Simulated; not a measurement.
# TiRh: what a guessed cell relaxes into, part 3 of 3

The task: take a trial cell of TiRh to zero force and stress, then test the end with a random kick.

DFT PBE, scalar-relativistic, plane waves, PAW. The steps go on from the part before.

## 8. The kicked end on a coarse mesh

The end of the kicked run is made exact in the group found at a tolerance of 0.05 Å and reduced to its primitive cell.

Contents of input.yaml:

```yaml
crystal:
  lattice:
    - [3.1846577525, 0.0, 0.0]
    - [0.0, 3.1846577525, 0.0]
    - [0.0, 0.0, 2.9633141142]
  atoms:
    - { symbol: Ti, position: [0.5, 0.5, 0.5] }
    - { symbol: Rh, position: [0.0, 0.0, 0.0] }
basis:
  ecutwfc: 420
kpoints:
  mp_grid: { grid: [6, 6, 6] }
hamiltonian:
  xc: pbe
scf:
  occupations: { method: gaussian, width: 0.1 }
  lower_state_search: "off"
output:
  forces: true
  stress: true
  eigenvalues: true
```

Command:

```sh
dft run input.yaml --threads 1 --pin off --max-ram 2560MiB --backend cpu --events-out ev --progress --plain --runs-dir out
```

Standard output, cut to the lines that bear on the results:

```text
[...]
SCF converged after 6 iterations
Free energy (F): -8904.024738 eV
[...]
E sigma→0 (E₀):  -8904.021064 eV
Entropy (-TS):   -0.007349 eV (-3.675 meV/atom)
Fermi energy:    18.391598 eV
[...]
--- Forces (eV/Å), atoms counted from 1 ---
  atom   1  Ti    -0.00000000    -0.00000000    -0.00000000
  atom   2  Rh     0.00000000     0.00000000     0.00000000
[...]
--- Stress (GPa, compression-positive) ---
        0.170638      -0.000000      -0.000000
       -0.000000       0.170638      -0.000000
       -0.000000      -0.000000       0.269157
  P = ⅓ Tr σ = 0.2035 GPa (2.035 kbar)
--- Band table (eV; the first three rows and the last of 40) ---
  k-point 0: bands = ["-60.4485", "-39.1581", "-28.3100", "-28.3100", "-28.3064", "-15.3198", "-15.3198", "-15.2391", "10.9692", "13.2606", "13.3052", "15.7962", "16.2983", "16.2983", "18.8264", "19.5101", "20.8473", "20.8473", "20.9161"]
[...]
```

Wall time 1.6 s (1 thread of Arm Neoverse V1, shared host); peak memory 0.28 GiB.

Read-out: pressure 0.2 GPa, largest force 0.00 eV/Å, gap on this mesh none (metal). The coarse relaxation is skipped.

## 9. Spin check on a coarse mesh (after the kick)

Edit input.yaml of step 8 so:

```diff
@@ -6,4 +6,4 @@
   atoms:
-    - { symbol: Ti, position: [0.5, 0.5, 0.5] }
-    - { symbol: Rh, position: [0.0, 0.0, 0.0] }
+    - { symbol: Ti, position: [0.5, 0.5, 0.5], spin: 1.0 }
+    - { symbol: Rh, position: [0.0, 0.0, 0.0], spin: 1.0 }
 basis:
@@ -21 +21,4 @@
   eigenvalues: true
+  populations: true
+magnetization:
+  spin_polarized: true
```

Command:

```sh
dft run input.yaml --threads 1 --pin off --max-ram 2560MiB --backend cpu --events-out ev --progress --plain --runs-dir out
```

Standard output, cut to the lines that bear on the results:

```text
[...]
SCF converged after 20 iterations
Magnetization: -0.0000 μB (14.5000 up, 14.5000 down)
Absolute magnetization: 0.0000 μB (∫|ρ↑−ρ↓|, with the PAW one-centre terms)
Spin contamination: 0.0000 ħ² per cell (⟨S²⟩ above its minimum at these occupations)
Per-site moments (μB) at R_I (Å): [(-7.126251020289332e-7, 1.1119404152454817), (1.4779016741606687e-8, 1.1119404152454817)]
Free energy (F): -8904.024738 eV
[...]
--- Stress (GPa, compression-positive) ---
        0.170614      -0.000000      -0.000000
       -0.000000       0.170614      -0.000000
       -0.000000      -0.000000       0.269204
  P = ⅓ Tr σ = 0.2035 GPa (2.035 kbar)
--- Band table (eV; the first three rows and the last of 80) ---
[... band rows left out ...]
[...]
--- Löwdin populations: 2 sites ---
  site symbol       q [e]    m [muB]
     0     Ti     11.6255    -0.0000
     1     Rh     17.1282    -0.0000
  spilling = 0.008492 (of n_electrons = 29.000000)
```

Wall time 7.8 s (1 thread of Arm Neoverse V1, shared host); peak memory 0.28 GiB.

Per atom:

| atom | Löwdin electrons |
| --- | --- |
| Ti1 | 11.63 |
| Rh2 | 17.13 |

The Löwdin counts miss 0.25 of the 29 electrons, which the atomic orbitals do not span, so they are no charges.

The same cell is solved with trial moments on Rh and Ti. The largest site moment that stays is 0.00 μB and the cell's total 0.00 μB. The workflow keeps spin only above 0.25 μB on a site, so the next run goes without spin.

## 10. Final relaxation (after the kick)

Contents of input.yaml:

```yaml
crystal:
  lattice:
    - [3.1846577525, 0.0, 0.0]
    - [0.0, 3.1846577525, 0.0]
    - [0.0, 0.0, 2.9633141142]
  atoms:
    - { symbol: Ti, position: [0.5, 0.5, 0.5] }
    - { symbol: Rh, position: [0.0, 0.0, 0.0] }
basis:
  ecutwfc: 420
kpoints:
  mp_grid: { grid: [18, 18, 18] }
hamiltonian:
  xc: pbe
scf:
  occupations: { method: gaussian, width: 0.1 }
output:
  forces: true
  stress: true
  eigenvalues: true
relax:
  adjacent_minimum: "off"
  f_tol: 0.01
  max_steps: 80
  cell: { stress_tol: 0.05 }
```

Command:

```sh
dft run input.yaml --threads 1 --pin off --max-ram 2560MiB --backend cpu --events-out ev --progress --plain --runs-dir out
```

Standard output, cut to the lines that bear on the results:

```text
Warning: RAYON_NUM_THREADS=1 ignored (pool sized by the plan → 1); use --threads N
[...]
[... 4 set-up lines as earlier in the session ...]
[...]
Crystal: 2 atoms, lattice volume = 30.054 Å³
[...]
  F+E_penalty+E_count = -8904.01714067 eV   max|allowed force component| = 1.775e-30 eV/Å   (the final SCF, on the basis selected at the relaxed cell)
  cell:  # Å, volume = 30.0580 Å³
    - [3.182156351422178, -3.2056950747970954e-34, 1.713813905372293e-33]
    - [-3.698878932458187e-34, 3.182156351422178, 1.1836412583866197e-33]
    - [1.6176438002397482e-33, 1.1013745022908924e-33, 2.9683601272000066]
  atoms:
    - { symbol: Ti, position: [0.5, 0.5, 0.5] }
    - { symbol: Rh, position: [2.0135041759830603e-35, 2.6576040452938652e-37, 4.118046071574423e-84] }
```

It took 82 s on 1 thread of Arm Neoverse V1, shared host; peak memory 0.55 GiB.

Relaxation path:

```csv
step,E - E(step 1) (eV/cell),largest force component (eV/Å),pressure (GPa),volume (Å³)
1,0.0000,0.0000,0.04,30.05
2,0.0000,0.0000,-0.04,30.07
3,0.0000,0.0000,0.01,30.06
4,0.0000,0.0000,0.01,30.06
```

Step 1 is the start. Step 4 repeats the geometry before it on a plane-wave basis chosen anew for that cell, so its energy need not be comparable with the rows above.

|  | before | after | change |
| --- | --- | --- | --- |
| a (Å) | 3.185 | 3.182 | -0.1 % |
| b (Å) | 3.185 | 3.182 | -0.1 % |
| c (Å) | 2.963 | 2.968 | +0.2 % |
| volume (Å³/atom) | 15.03 | 15.03 | 0.0 % |
| shortest distance (Å) | 2.696 | 2.696 | 0.0 % |
| space group (0.01 Å) | P4/mmm | P4/mmm | same |

Forces and stress were held to the start's 16 operations: a distortion of lower symmetry was not tested.

## 11. The same system, input altered

Contents of input.yaml:

```yaml
crystal:
  lattice:
    - [3.1821563514, 0.0, 0.0]
    - [0.0, 3.1821563514, 0.0]
    - [0.0, 0.0, 2.9683601272]
  atoms:
    - { symbol: Ti, position: [0.5, 0.5, 0.5] }
    - { symbol: Rh, position: [0.0, 0.0, 0.0] }
basis:
  ecutwfc: 420
kpoints:
  mp_grid: { grid: [18, 18, 18] }
hamiltonian:
  xc: pbe
scf:
  occupations: { method: gaussian, width: 0.1 }
  convergence: { dr2_threshold: -1.0e-06 }
  max_iter: 75
output:
  forces: true
  eigenvalues: true
  stress: true
```

Command:

```sh
dft run input.yaml --threads 1 --pin off --max-ram 2560MiB --backend cpu --events-out ev --progress --plain --runs-dir out
```

Standard output:

```text
Error: invalid value for `scf.convergence.dr2_threshold`: must be finite and > 0; got -0.000001 eV
```

It took 0.03 s on 1 thread of Arm Neoverse V1, shared host; peak memory 0.023 GiB.

## 12. Reading the log

The program refused the input before any cycle. It says: «invalid value for `scf.convergence.dr2_threshold`: must be finite and > 0; got -0.000001 eV»

The suspect setting: scf.convergence.dr2_threshold is -1.0e-06. The program checks this value's range before starting, and it fails the check.

Fix: delete scf.convergence.dr2_threshold (the default then holds).

## 13. Outcome

The summary covers parts 1 to 3. Changes of volume or cell count from the first structure of part 1.

| quantity | value |
| --- | --- |
| symmetry at the first end (tolerance 0.05 Å) | space group Pm-3m (No. 221) |
| conventional cell | a = 3.110 Å, b = 3.110 Å, c = 3.110 Å, α = 90.00°, β = 90.00°, γ = 90.00° |
| volume | 15.04 Å³/atom |
| energy over the elements | -0.72 eV/atom |
| gap on the mesh | none (metal) |
| after the kick | space group P4/mmm (No. 123), 15.03 Å³/atom, gap on the mesh none (metal) |
| energy gained by the kick | 7 meV/atom |

What this shows: The space group Pm-3m (No. 221) is kept, and the volume per atom shrinks by 0.5 % from the first guess. It lies below the elements, which doesn't yet make it stable: competing phases were not computed in this session. The kick led to a structure 7 meV/atom lower, so the first end was a saddle point or a shallow minimum held by symmetry. Other magnetic orders were not searched.
